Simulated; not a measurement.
# SbH₂+ (singlet): correlated methods under varied settings at angle H2–Sb1–H3 = 69.1°

Aim: run SbH₂+ (singlet) at one geometry under a spread of methods and options, and see what each costs and gives.

The runs use an electronic-structure code, Gaussian basis; the settings change from run to run.

12 further runs of the same task are left out: 10 that didn't finish, 2 set aside as unsound or not needed.

## 1. The system

The geometry derives from a PBE0/def2-TZVP stationary point (not a proven minimum). One angle is set to the value named; bond lengths are kept. No spin-orbit coupling is included. Elements past krypton take def2 core potentials.

3 atoms, charge 1, spin multiplicity 1.

Atoms are counted from 1 here; the program's logs count them from 0.

Bond lengths: Sb1–H2 1.709 Å, Sb1–H3 1.709 Å. Angles: H2–Sb1–H3 69.1°.

Geometry (Å):

```
Sb    0.0000   -0.0229    0.0000
H     0.0000    1.3843   -0.9690
H     0.0000    1.3843    0.9689
```

## 2. CCSDT(Q) on UHF/def2-SVP

in.yaml reads:

```yaml
crystal:
  periodic: [false, false, false]
  atoms:
    - {symbol: Sb, position_ang: [0.000000, -0.022918, 0.000000]}
    - {symbol: H, position_ang: [0.000000, 1.384271, -0.968958]}
    - {symbol: H, position_ang: [0.000000, 1.384284, 0.968938]}
basis:
  gaussian: {orbitals: def2-SVP}
total_charge: 1
magnetization: {spin_polarized: true, initial_magnetization: 0}
correlation: {method: ccsdt_q, electrons: outside_noble_gas}
scf: {lower_state_search: off}
```

On the command line:

```sh
dft run in.yaml --threads 1 --pin off --events-out ev --progress --plain --max-ram 2393MiB
```

Log:

```text
Functional definition: HF
  name "HF"
  cite "Fock, Z. Phys. 61, 126 (1930) doi:10.1007/BF01340294"
  parent pbe
  exchange = exact_x
  correlation = 0
these checks for a lower state are left out or cut short: stability, starts, cluster_reference, orbital_swaps, neighbouring_geometries, increment
778 factors; integrals over basis functions are off by at most 1.7e-7 eV
mean field evaluation 1: about -6532.5128 eV, gradient 5.5e0 eV
mean field evaluation 2: about -6532.5465 eV, gradient 5.5e0 eV
mean field evaluation 4: about -6532.8220 eV, gradient 3.4e-1 eV
mean field evaluation 8: about -6532.8234 eV, gradient 5.3e-4 eV
mean field -6532.82336780 eV, -240.0768306598 hartree, gradient 7.1e-6 eV, S^2 0.000000; 0 other end points of the search recorded, 0 dependent functions left out
9 core orbitals not correlated: weight in the atoms' cores, before any rotation towards them, 1.000 or more for the frozen orbitals, at most 0.000 for the correlated occupied ones
reference -6532.82336780 eV, -240.0768306598 hartree; 3, 3 occupied and 24, 24 virtual orbitals, 778 factors
second order -2.21569209 eV of doubles, -0.00000000 eV of singles
cycle   1  -2.68022647 eV  change   -4.6e-1 eV  update   6.5e-2
cycle   2  -2.96581301 eV  change   -2.9e-1 eV  update   3.0e-2
cycle   3  -2.97797104 eV  change   -1.2e-2 eV  update   7.6e-3
cycle   4  -2.98144086 eV  change   -3.5e-3 eV  update   3.1e-3
cycle   5  -2.98040134 eV  change    1.0e-3 eV  update   8.5e-4
cycle   6  -2.98028241 eV  change    1.2e-4 eV  update   2.8e-4
cycle   7  -2.98045790 eV  change   -1.8e-4 eV  update   1.4e-4
cycle   8  -2.98043525 eV  change    2.3e-5 eV  update   5.8e-5
cycle   9  -2.98040144 eV  change    3.4e-5 eV  update   2.0e-5
cycle  10  -2.98041008 eV  change   -8.6e-6 eV  update   6.2e-6
cycle  11  -2.98041225 eV  change   -2.2e-6 eV  update   2.0e-6
cycle  12  -2.98041216 eV  change    9.0e-8 eV  update   6.8e-7
cycle  13  -2.98041151 eV  change    6.5e-7 eV  update   2.2e-7
perturbative correction -0.00252815 eV, -0.0000929079 hartree
Total energy: -6535.80630746 eV, -240.1864516705 hartree
Checks for a lower state left out: stability, starts, cluster_reference, orbital_swaps, neighbouring_geometries, increment
```

Wall time 10 s (1 thread of Intel Xeon at 2.50GHz, shared host).

From the report: ⟨S²⟩ of the determinant 0.000 (pure singlet: 0.00); correlation -2.9829 eV; T1 0.014; largest double amplitude 0.09.

## 3. CASSCF(4,4)/def2-SVP

Changes to in.yaml since step 2:

```diff
@@ -9,4 +9,4 @@
 total_charge: 1
-magnetization: {spin_polarized: true, initial_magnetization: 0}
-correlation: {method: ccsdt_q, electrons: outside_noble_gas}
-scf: {lower_state_search: off}
+correlation: {active_space: {window: {electrons: 4, orbitals: 4}}}
+scf: {lower_state_search: full}
+output: {forces: true}
```

Same command.

Log:

```text
Functional definition: HF
  name "HF"
  cite "Fock, Z. Phys. 61, 126 (1930) doi:10.1007/BF01340294"
  parent pbe
  exchange = exact_x
  correlation = 0
436 factors; integrals over basis functions are off by at most 7.5e-4 eV
mean field evaluation 1: about -6532.5403 eV, gradient 7.8e0 eV
mean field evaluation 2: about -6532.5459 eV, gradient 7.8e0 eV
mean field evaluation 4: about -6532.8221 eV, gradient 4.8e-1 eV
mean field evaluation 8: about -6532.8233 eV, gradient 6.6e-4 eV
mean field -6532.82332238 eV, -240.0768289908 hartree, gradient 9.1e-6 eV, S^2 0.000000; 0 other end points of the search recorded, 0 dependent functions left out
reference -6532.82332238 eV, -240.0768289908 hartree; 12, 12 occupied and 24, 24 virtual orbitals, 436 factors
state -6533.86891731 eV, -240.1152538958 hartree
the calculation of the forces begins
Total energy: -6533.86891731 eV, -240.1152538958 hartree
Atom 0 at     0.000000    -0.022918     0.000000 Å, force     0.000000     0.147407    -0.000001 eV/Å
Atom 1 at     0.000000     1.384271    -0.968958 Å, force    -0.000000    -0.073711    -1.144222 eV/Å
Atom 2 at     0.000000     1.384284     0.968938 Å, force     0.000000    -0.073696     1.144223 eV/Å
Dipole moment:    -0.000000     0.081964    -0.000001 e Å
```

It took 4.2 s on 1 thread of Intel Xeon at 2.50GHz, shared host.

From the report: 36 determinants; active occupations 1.97, 1.95, 0.05, 0.03.

## 4. CISD/def2-TZVP

in.yaml reads:

```yaml
crystal:
  periodic: [false, false, false]
  atoms:
    - {symbol: Sb, position_ang: [0.000000, -0.022918, 0.000000]}
    - {symbol: H, position_ang: [0.000000, 1.384271, -0.968958]}
    - {symbol: H, position_ang: [0.000000, 1.384284, 0.968938]}
basis:
  gaussian: {orbitals: def2-TZVP}
total_charge: 1
correlation: {active_space: {ras: {orbitals: [8, 0, 50], electrons: 16, max_holes: 2, max_particles: 2}, fixed_orbitals: true}}
accuracy: high
scf: {lower_state_search: off}
output: {forces: true}
```

Launched as before.

Log:

```text
Functional definition: HF
  name "HF"
  cite "Fock, Z. Phys. 61, 126 (1930) doi:10.1007/BF01340294"
  parent pbe
  exchange = exact_x
  correlation = 0
these checks for a lower state are left out or cut short: starts, cluster_reference, orbital_swaps, neighbouring_geometries, increment
1189 factors; integrals over basis functions are off by at most 3.3e-9 eV
mean field evaluation 1: about -6532.6769 eV, gradient 1.1e1 eV
mean field evaluation 2: about -6532.6793 eV, gradient 1.1e1 eV
mean field evaluation 4: about -6533.0699 eV, gradient 1.0e0 eV
mean field evaluation 8: about -6533.0754 eV, gradient 7.4e-4 eV
mean field -6533.07543837 eV, -240.0860940824 hartree, gradient 5.3e-8 eV, S^2 0.000000; 0 other end points of the search recorded, 0 dependent functions left out
reference -6533.07543837 eV, -240.0860940824 hartree; 12, 12 occupied and 50, 50 virtual orbitals, 1189 factors
state -6541.31753557 eV, -240.3889855679 hartree
the calculation of the forces begins
Total energy: -6541.31753557 eV, -240.3889855679 hartree
Atom 0 at     0.000000    -0.022918     0.000000 Å, force     0.000000     1.268294    -0.000009 eV/Å
Atom 1 at     0.000000     1.384271    -0.968958 Å, force    -0.000000    -0.634153    -0.788878 eV/Å
Atom 2 at     0.000000     1.384284     0.968938 Å, force    -0.000000    -0.634142     0.788887 eV/Å
Dipole moment:     0.000000     0.043494    -0.000000 e Å
Checks for a lower state left out: starts, cluster_reference, orbital_swaps, neighbouring_geometries, increment
```

Wall time 28 s (1 thread of Intel Xeon at 2.50GHz, shared host); peak memory 0.42 GiB.

From the report: 59,091 determinants.

## 5. CCSDT(Q)/B on RHF/def2-SVP

in.yaml reads:

```yaml
crystal:
  periodic: [false, false, false]
  atoms:
    - {symbol: Sb, position_ang: [0.000000, -0.022918, 0.000000]}
    - {symbol: H, position_ang: [0.000000, 1.384271, -0.968958]}
    - {symbol: H, position_ang: [0.000000, 1.384284, 0.968938]}
basis:
  gaussian: {orbitals: def2-SVP, fitting: {mean_field: def2-universal-jkfit}, point_charges: [{charge: 1.00, position_ang: [2.727, 0.653, -0.434]}]}
total_charge: 1
magnetization: {spin_polarized: false}
correlation: {method: ccsdt_q_b, electrons: outside_noble_gas}
output: {forces: true}
```

Same command.

Log:

```text
Functional definition: HF
  name "HF"
  cite "Fock, Z. Phys. 61, 126 (1930) doi:10.1007/BF01340294"
  parent pbe
  exchange = exact_x
  correlation = 0
254 factors; integrals over basis functions are off by at most 3.8e-1 eV
mean field evaluation 1: about -6527.2026 eV, gradient 8.7e0 eV
mean field evaluation 2: about -6527.5106 eV, gradient 2.0e0 eV
mean field evaluation 4: about -6527.5308 eV, gradient 1.6e-1 eV
mean field evaluation 8: about -6527.5107 eV, gradient 2.0e0 eV
mean field -6527.53140739 eV, -239.8823547018 hartree, gradient 1.2e-6 eV, S^2 0.000000; 0 other end points of the search recorded, 0 dependent functions left out; unrestricted orbitals would lower it
9 core orbitals not correlated: weight in the atoms' cores, before any rotation towards them, 1.000 or more for the frozen orbitals, at most 0.000 for the correlated occupied ones
reference -6527.53140739 eV, -239.8823547018 hartree; 3, 3 occupied and 24, 24 virtual orbitals, 254 factors
second order -2.23449257 eV of doubles, -0.00000000 eV of singles
cycle   1  -2.70782796 eV  change   -4.7e-1 eV  update   6.7e-2
cycle   2  -3.01082372 eV  change   -3.0e-1 eV  update   3.1e-2
cycle   3  -3.02314046 eV  change   -1.2e-2 eV  update   8.6e-3
cycle   4  -3.02627136 eV  change   -3.1e-3 eV  update   3.9e-3
cycle   5  -3.02511303 eV  change    1.2e-3 eV  update   1.6e-3
cycle   6  -3.02502724 eV  change    8.6e-5 eV  update   8.2e-4
cycle   7  -3.02555443 eV  change   -5.3e-4 eV  update   4.0e-4
cycle   8  -3.02544963 eV  change    1.0e-4 eV  update   1.8e-4
cycle   9  -3.02535457 eV  change    9.5e-5 eV  update   9.4e-5
cycle  10  -3.02543035 eV  change   -7.6e-5 eV  update   5.4e-5
cycle  11  -3.02544727 eV  change   -1.7e-5 eV  update   2.7e-5
cycle  12  -3.02543471 eV  change    1.3e-5 eV  update   1.4e-5
cycle  13  -3.02541567 eV  change    1.9e-5 eV  update   5.7e-6
cycle  14  -3.02541939 eV  change   -3.7e-6 eV  update   2.3e-6
cycle  15  -3.02542086 eV  change   -1.5e-6 eV  update   7.8e-7
cycle  16  -3.02542132 eV  change   -4.6e-7 eV  update   4.2e-7
perturbative correction -0.00282427 eV, -0.0001037900 hartree
the calculation of the forces begins
Total energy: -6530.55965298 eV, -239.9936406747 hartree
Atom 0 at     0.000000    -0.022918     0.000000 Å, force    -1.689846    -0.130300     0.485724 eV/Å
Atom 1 at     0.000000     1.384271    -0.968958 Å, force     0.175655    -0.033964    -1.063789 eV/Å
Atom 2 at     0.000000     1.384284     0.968938 Å, force    -0.228904    -0.240303     0.999224 eV/Å
Dipole moment:    -0.338211    -0.000675     0.059260 e Å
```

Wall time 14 s (1 thread of Intel Xeon at 2.50GHz, shared host).

From the report: correlation -3.0282 eV; T1 0.015; largest double amplitude 0.09.

## 6. CCSD on UHF/def2-SVP

in.yaml reads:

```yaml
crystal:
  periodic: [false, false, false]
  atoms:
    - {symbol: Sb, position_ang: [0.000000, -0.022918, 0.000000]}
    - {symbol: H, position_ang: [0.000000, 1.384271, -0.968958]}
    - {symbol: H, position_ang: [0.000000, 1.384284, 0.968938]}
basis:
  gaussian: {orbitals: def2-SVP}
total_charge: 1
magnetization: {spin_polarized: true, initial_magnetization: 0}
correlation: {method: ccsd, electrons: valence, diis_vectors: 1}
accuracy: high
```

The command is unchanged.

Log:

```text
Functional definition: HF
  name "HF"
  cite "Fock, Z. Phys. 61, 126 (1930) doi:10.1007/BF01340294"
  parent pbe
  exchange = exact_x
  correlation = 0
837 factors; integrals over basis functions are off by at most 2.8e-9 eV
mean field evaluation 1: about -6532.5121 eV, gradient 5.5e0 eV
mean field evaluation 2: about -6532.5461 eV, gradient 5.5e0 eV
mean field evaluation 4: about -6532.8220 eV, gradient 3.4e-1 eV
mean field evaluation 8: about -6532.8234 eV, gradient 5.5e-4 eV
mean field evaluation 16: about -6532.8211 eV, gradient 4.3e-1 eV
mean field evaluation 32: about -6532.8229 eV, gradient 4.8e-2 eV
mean field evaluation 64: about -6530.4684 eV, gradient 3.0e0 eV
mean field -6532.82336780 eV, -240.0768306599 hartree, gradient 7.8e-8 eV, S^2 0.000000; 4 other end points of the search recorded, 0 dependent functions left out
determinant -6532.82336780 eV, -240.0768306599 hartree, with singles and doubles -6536.29627520 eV, -240.2044576529 hartree
determinant -6530.64325327 eV, -239.9967129286 hartree, with singles and doubles -6533.64235228 eV, -240.1069277845 hartree
determinant -6530.51664961 eV, -239.9920603298 hartree, with singles and doubles -6533.73465236 eV, -240.1103197499 hartree
4 core orbitals not correlated: weight in the atoms' cores, before any rotation towards them, 1.000 or more for the frozen orbitals, at most 0.000 for the correlated occupied ones
reference -6532.82336780 eV, -240.0768306599 hartree; 8, 8 occupied and 24, 24 virtual orbitals, 837 factors
second order -2.78132644 eV of doubles, -0.00000000 eV of singles
cycle   1  -3.47285534 eV  change    5.2e-5 eV  update   1.3e-4
cycle   2  -3.47281011 eV  change    4.5e-5 eV  update   6.7e-5
cycle   3  -3.47280304 eV  change    7.1e-6 eV  update   1.2e-5
cycle   4  -3.47280113 eV  change    1.9e-6 eV  update   4.6e-6
cycle   5  -3.47280437 eV  change   -3.2e-6 eV  update   1.8e-6
cycle   6  -3.47280574 eV  change   -1.4e-6 eV  update   5.7e-7
cycle   7  -3.47280655 eV  change   -8.1e-7 eV  update   2.3e-7
cycle   8  -3.47280672 eV  change   -1.7e-7 eV  update   9.0e-8
cycle   9  -3.47280674 eV  change   -1.9e-8 eV  update   4.3e-8
cycle  10  -3.47280671 eV  change    3.1e-8 eV  update   2.4e-8
cycle  11  -3.47280671 eV  change  -7.0e-10 eV  update   1.9e-8
cycle  12  -3.47280601 eV  change    7.0e-7 eV  update   1.7e-7
cycle  13  -3.47280580 eV  change    2.1e-7 eV  update   6.5e-8
cycle  14  -3.47280573 eV  change    6.1e-8 eV  update   2.1e-8
cycle  15  -3.47280573 eV  change    1.4e-9 eV  update   5.6e-9
cycle  16  -3.47280573 eV  change  -9.4e-10 eV  update   1.9e-9
cycle  17  -3.47280574 eV  change  -9.4e-10 eV  update  6.8e-10
Total energy: -6536.29617353 eV, -240.2044539167 hartree
```

It took 12 s on 1 thread of Intel Xeon at 2.50GHz, shared host.

From the report: ⟨S²⟩ of the determinant 0.000 (pure singlet: 0.00); correlation -3.4728 eV; T1 0.009; largest double amplitude 0.09.

## 7. The runs in one table

Where basis and cores are those of an earlier FCI/def2-SVP run (-6535.8070 eV), and the state is the same kind, the miss against it is given.

| level | correlated | functions | energy (eV) | from FCI (meV) | time |
| --- | --- | --- | --- | --- | --- |
| CCSDT(Q) on UHF/def2-SVP | outside noble gas | 36 | -6535.8063 | 0.7 | 10 s |
| CASSCF(4,4)/def2-SVP |  | 36 | -6533.8689 | 1938.0 | 4.2 s |
| CISD/def2-TZVP | valence | 62 | -6541.3175 |  | 28 s |
| CCSDT(Q)/B on RHF/def2-SVP (beside a point charge) | outside noble gas | 36 | -6530.5597 |  | 14 s |
| CCSD on UHF/def2-SVP | valence | 36 | -6536.2962 |  | 12 s |

## 8. What came out

```
quantity                        value
    runs                            5
quickest  CASSCF(4,4)/def2-SVP, 4.2 s
 slowest         CISD/def2-TZVP, 28 s
```

**Reading.** Total energies in different bases, with other cores or another treatment of relativity can't be set against each other. CISD/def2-TZVP took 7 times as long as CASSCF(4,4)/def2-SVP; the jobs differ in more than the method. Hartree-Fock, CASSCF and CASCI lack dynamic correlation by design.
